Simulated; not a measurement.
# GeAsH₃ (triplet): one geometry, many settings at a displaced geometry (v2)

Aim: run GeAsH₃ (triplet) at one geometry under a spread of methods and options, and see what each costs and gives.

Method: the settings change from run to run; program: unnamed code, Gaussian basis.

24 further runs of the same task are left out: 11 that didn't finish, 13 set aside as unsound or not needed.

## (1) The system

The geometry is a PBE0/def2-TZVP stationary point (not a proven minimum) with its atoms shifted at random (size 0.100 Å). No spin-orbit coupling is included. The filled d shell of Ge, As may be among the frozen orbitals whatever the setting's name suggests; the logs give the count.

5 atoms, charge 0, spin multiplicity 3.

Atoms are counted from 1 here; the program's logs count them from 0.

Bond lengths: Ge1–As2 2.408 Å, Ge1–H3 1.582 Å, As2–H4 1.587 Å, As2–H5 1.430 Å. Angles: As2–Ge1–H3 113.7°, Ge1–As2–H4 94.0°, Ge1–As2–H5 105.1°, H4–As2–H5 99.8°.

## (2) CCSD/cc-pVDZ

The input, in.yaml:

```yaml
crystal:
  periodic: [false, false, false]
  atoms:
    - {symbol: Ge, position_ang: [0.083380, 0.061812, 1.224760]}
    - {symbol: As, position_ang: [-0.081494, -0.064857, -1.173972]}
    - {symbol: H, position_ang: [-0.004874, -1.344635, 1.944101]}
    - {symbol: H, position_ang: [1.179982, 0.864998, -1.421976]}
    - {symbol: H, position_ang: [-1.126571, 0.845865, -1.524859]}
basis:
  gaussian: {orbitals: cc-pVDZ, fitting: {mean_field: def2-universal-jkfit}}
magnetization: {spin_polarized: false, initial_magnetization: 2}
hamiltonian: {xc: {name: PBE0}, pseudopotentials: {relativity: scalar}}
correlation: {method: ccsd, electrons: outside_noble_gas}
```

Command:

```sh
$ dft run in.yaml --threads 1 --pin off --events-out ev --progress --plain --max-ram 2393MiB
```

Log, shortened:

```text
Functional definition: PBE0
  name "PBE0"
  cite "Adamo & Barone, J. Chem. Phys. 110, 6158 (1999) doi:10.1063/1.478522"
  cite "Perdew, Burke & Ernzerhof, Phys. Rev. Lett. 77, 3865 (1996) doi:10.1103/PhysRevLett.77.3865"
  parent pbe
[...]
586 factors; integrals over basis functions are off by at most 4.1e-1 eV
[...]
mean field -118383.85884668 eV, -4350.5265691538 hartree, gradient 5.2e-6 eV, S^2 2.000000; 0 other end points of the search recorded, 0 dependent functions left out
28 core orbitals not correlated: weight in the atoms' cores, before any rotation towards them, 0.999 or more for the frozen orbitals, at most 0.000 for the correlated occupied ones
reference -118306.66251125 eV, -4347.6896561523 hartree; 7, 5 occupied and 34, 36 virtual orbitals, 586 factors
second order -5.13073996 eV of doubles, -0.29194518 eV of singles
cycle   1  -5.99455939 eV  change   -5.7e-1 eV  update   6.4e-2
[...]
cycle  10  -6.24208388 eV  change   -2.8e-6 eV  update   1.2e-5
Total energy: -118312.90459513 eV, -4347.9190485038 hartree
Relativity: scalar
```

It took 4.8 s on 1 thread of Arm Neoverse V1, shared host.

From the report: correlation -6.2421 eV; T1 0.022; largest double amplitude 0.05. The orbitals are Kohn-Sham ones, so correlation energy and T1 don't compare with those on Hartree-Fock orbitals.

## (3) CCSD on ROHF/cc-pVDZ

in.yaml: that of step 2 with these lines changed.

```diff
@@ -9,5 +9,5 @@
 basis:
-  gaussian: {orbitals: cc-pVDZ, fitting: {mean_field: def2-universal-jkfit}}
+  gaussian: {orbitals: cc-pVDZ}
 magnetization: {spin_polarized: false, initial_magnetization: 2}
-hamiltonian: {xc: {name: PBE0}, pseudopotentials: {relativity: scalar}}
 correlation: {method: ccsd, electrons: outside_noble_gas}
+output: {forces: true}
```

Same command.

Log, shortened:

```text
Functional definition: HF
  name "HF"
  cite "Fock, Z. Phys. 61, 126 (1930) doi:10.1007/BF01340294"
  parent pbe
[...]
785 factors; integrals over basis functions are off by at most 1.2e-3 eV
[...]
mean field -117313.53108922 eV, -4311.1927495616 hartree, gradient 4.5e-6 eV, S^2 2.000000; 0 other end points of the search recorded, 0 dependent functions left out
[...]
28 core orbitals not correlated: weight in the atoms' cores, before any rotation towards them, 1.000 or more for the frozen orbitals, at most 0.000 for the correlated occupied ones
reference -117313.53108922 eV, -4311.1927495616 hartree; 7, 5 occupied and 34, 36 virtual orbitals, 785 factors
second order -4.80703925 eV of doubles, -0.04750139 eV of singles
cycle   1  -5.57770242 eV  change   -7.2e-1 eV  update   7.5e-2
[...]
cycle  14  -5.89507566 eV  change    1.6e-6 eV  update   8.1e-7
[...]
Total energy: -117319.42616489 eV, -4311.4093895964 hartree
Atom 0 at     0.083380     0.061812     1.224760 Å, force    -0.169433    -0.206874     0.585720 eV/Å
Atom 1 at    -0.081494    -0.064857    -1.173972 Å, force     2.540028    -1.330192    -0.092047 eV/Å
Atom 2 at    -0.004874    -1.344635     1.944101 Å, force     0.019646     0.293329    -0.144417 eV/Å
Atom 3 at     1.179982     0.864998    -1.421976 Å, force    -1.019116    -0.403855    -0.026801 eV/Å
Atom 4 at    -1.126571     0.845865    -1.524859 Å, force    -1.371125     1.647593    -0.322456 eV/Å
Dipole moment:    -0.036984     0.122021    -0.132137 e Å
```

It took 9.5 s on 1 thread of Arm Neoverse V1, shared host.

From the report: correlation -5.8951 eV; T1 0.028; largest double amplitude 0.05.

## (4) MP2 on ROHF/cc-pVDZ

in.yaml: that of step 3 with these lines changed.

```diff
@@ -11,3 +11,3 @@
 magnetization: {spin_polarized: false, initial_magnetization: 2}
-correlation: {method: ccsd, electrons: outside_noble_gas}
-output: {forces: true}
+correlation: {method: mp2, electrons: valence}
+accuracy: high
```

Launched as before.

Log:

```text
Functional definition: HF
  name "HF"
  cite "Fock, Z. Phys. 61, 126 (1930) doi:10.1007/BF01340294"
  parent pbe
  exchange = exact_x
  correlation = 0
1480 factors; integrals over basis functions are off by at most 4.5e-9 eV
mean field evaluation 1: about -117312.5399 eV, gradient 9.5e0 eV
mean field evaluation 2: about -117312.5505 eV, gradient 9.6e0 eV
mean field evaluation 4: about -117313.4721 eV, gradient 1.3e0 eV
mean field evaluation 8: about -117313.5312 eV, gradient 1.0e-2 eV
mean field -117313.53123553 eV, -4311.1927549383 hartree, gradient 8.4e-8 eV, S^2 2.000000; 0 other end points of the search recorded, 0 dependent functions left out
mean field evaluation 16: about -117312.5373 eV, gradient 7.9e0 eV
18 core orbitals not correlated: weight in the atoms' cores, before any rotation towards them, 1.000 or more for the frozen orbitals, at most 0.000 for the correlated occupied ones
reference -117313.53123553 eV, -4311.1927549383 hartree; 17, 15 occupied and 34, 36 virtual orbitals, 1480 factors
second order -5.82219808 eV of doubles, -0.05606947 eV of singles
Total energy: -117319.40950308 eV, -4311.4087772864 hartree
```

Run time: 6 s. Hardware: 1 thread of Arm Neoverse V1, shared host.

## (5) CCSD on UHF/cc-pVDZ

in.yaml: that of step 4 with these lines changed.

```diff
@@ -10,4 +10,3 @@
   gaussian: {orbitals: cc-pVDZ}
-magnetization: {spin_polarized: false, initial_magnetization: 2}
-correlation: {method: mp2, electrons: valence}
-accuracy: high
+magnetization: {spin_polarized: true, initial_magnetization: 2}
+correlation: {method: ccsd, electrons: outside_noble_gas}
```

Same command.

Log, shortened:

```text
Functional definition: HF
  name "HF"
  cite "Fock, Z. Phys. 61, 126 (1930) doi:10.1007/BF01340294"
  parent pbe
[...]
785 factors; integrals over basis functions are off by at most 1.2e-3 eV
[...]
mean field -117313.63304503 eV, -4311.1964963683 hartree, gradient 9.3e-6 eV, S^2 2.019558; 0 other end points of the search recorded, 0 dependent functions left out
28 core orbitals not correlated: weight in the atoms' cores, before any rotation towards them, 1.000 or more for the frozen orbitals, at most 0.000 for the correlated occupied ones
reference -117313.63304503 eV, -4311.1964963683 hartree; 7, 5 occupied and 34, 36 virtual orbitals, 785 factors
second order -4.76547407 eV of doubles, -0.00000000 eV of singles
cycle   1  -5.49429975 eV  change   -7.3e-1 eV  update   7.4e-2
[...]
cycle  12  -5.80541784 eV  change   -1.9e-6 eV  update   7.1e-6
Total energy: -117319.43846287 eV, -4311.4098415389 hartree
```

It took 4 s on 1 thread of Arm Neoverse V1, shared host.

From the report: ⟨S²⟩ of the determinant 2.020 (pure triplet: 2.00); correlation -5.8054 eV; T1 0.020; largest double amplitude 0.05.

## (6) MP2 on UHF/def2-SVP

in.yaml: that of step 5 with these lines changed.

```diff
@@ -9,4 +9,4 @@
 basis:
-  gaussian: {orbitals: cc-pVDZ}
+  gaussian: {orbitals: def2-SVP, fitting: {mean_field: def2-universal-jkfit}}
 magnetization: {spin_polarized: true, initial_magnetization: 2}
-correlation: {method: ccsd, electrons: outside_noble_gas}
+correlation: {method: mp2, electrons: outside_noble_gas}
```

The command is unchanged.

Log:

```text
Functional definition: HF
  name "HF"
  cite "Fock, Z. Phys. 61, 126 (1930) doi:10.1007/BF01340294"
  parent pbe
  exchange = exact_x
  correlation = 0
586 factors; integrals over basis functions are off by at most 4.1e-1 eV
mean field evaluation 1: about -117299.4738 eV, gradient 8.1e0 eV
mean field evaluation 2: about -117300.3229 eV, gradient 3.2e0 eV
mean field evaluation 4: about -117300.5446 eV, gradient 7.3e-1 eV
mean field evaluation 8: about -117300.5732 eV, gradient 1.5e-5 eV
mean field -117300.57323719 eV, -4310.7165572824 hartree, gradient 1.9e-6 eV, S^2 2.019077; 0 other end points of the search recorded, 0 dependent functions left out
28 core orbitals not correlated: weight in the atoms' cores, before any rotation towards them, 1.000 or more for the frozen orbitals, at most 0.000 for the correlated occupied ones
reference -117300.57323719 eV, -4310.7165572824 hartree; 7, 5 occupied and 44, 46 virtual orbitals, 586 factors
second order -4.82112576 eV of doubles, -0.00000000 eV of singles
Total energy: -117305.39436295 eV, -4310.8937303862 hartree
```

Wall time 1.8 s (1 thread of Arm Neoverse V1, shared host).

From the report: ⟨S²⟩ of the determinant 2.019 (pure triplet: 2.00).

## (7) CCSD(T) on ROHF/cc-pVDZ

in.yaml: that of step 6 with these lines changed.

```diff
@@ -9,4 +9,5 @@
 basis:
-  gaussian: {orbitals: def2-SVP, fitting: {mean_field: def2-universal-jkfit}}
-magnetization: {spin_polarized: true, initial_magnetization: 2}
-correlation: {method: mp2, electrons: outside_noble_gas}
+  gaussian: {orbitals: cc-pVDZ}
+magnetization: {spin_polarized: false, initial_magnetization: 2}
+correlation: {method: ccsd_t, electrons: outside_noble_gas}
+accuracy: high
```

The command is unchanged.

Log, shortened:

```text
Functional definition: HF
  name "HF"
  cite "Fock, Z. Phys. 61, 126 (1930) doi:10.1007/BF01340294"
  parent pbe
[...]
1480 factors; integrals over basis functions are off by at most 4.5e-9 eV
[...]
mean field -117313.53123553 eV, -4311.1927549383 hartree, gradient 8.4e-8 eV, S^2 2.000000; 0 other end points of the search recorded, 0 dependent functions left out
[...]
28 core orbitals not correlated: weight in the atoms' cores, before any rotation towards them, 1.000 or more for the frozen orbitals, at most 0.000 for the correlated occupied ones
reference -117313.53123553 eV, -4311.1927549383 hartree; 7, 5 occupied and 34, 36 virtual orbitals, 1480 factors
second order -4.80707546 eV of doubles, -0.04750147 eV of singles
cycle   1  -5.57770468 eV  change   -7.2e-1 eV  update   7.5e-2
[...]
cycle  25  -5.89507595 eV  change    1.3e-9 eV  update  9.7e-10
perturbative correction -0.17573440 eV, -0.0064581202 hartree
Total energy: -117319.60204588 eV, -4311.4158531038 hartree
```

Wall time 11 s (1 thread of Arm Neoverse V1, shared host).

From the report: correlation -6.0708 eV; T1 0.028; largest double amplitude 0.05.

## (8) The runs in one table

Where basis and cores are those of an earlier UCCSDT(Q)/cc-pVDZ run (-117319.6535 eV), and the state is the same kind, the miss against it is given.

| level | correlated | functions | energy (eV) | from UCCSDT(Q) (meV) | time |
| --- | --- | --- | --- | --- | --- |
| CCSD/cc-pVDZ (on PBE0 orbitals, relativity set) | outside noble gas | 69 | -118312.9046 |  | 4.8 s |
| CCSD on ROHF/cc-pVDZ | outside noble gas | 69 | -117319.4262 | 227.4 | 9.5 s |
| MP2 on ROHF/cc-pVDZ | valence | 69 | -117319.4095 |  | 6 s |
| CCSD on UHF/cc-pVDZ | outside noble gas | 69 | -117319.4385 | 215.1 | 4 s |
| MP2 on UHF/def2-SVP | outside noble gas | 79 | -117305.3944 |  | 1.8 s |
| CCSD(T) on ROHF/cc-pVDZ | outside noble gas | 69 | -117319.6020 | 51.5 | 11 s |

## (9) Results

| quantity | value |
| --- | --- |
| runs | 6 |
| quickest | MP2 on UHF/def2-SVP, 1.8 s |
| slowest | CCSD(T) on ROHF/cc-pVDZ, 11 s |

What this shows: Total energies in different bases, with other cores or another treatment of relativity can't be set against each other. CCSD(T) on ROHF/cc-pVDZ took 6 times as long as MP2 on UHF/def2-SVP; the jobs differ in more than the method. Among the correlated runs with a miss given, it spans +51 to +227 meV.
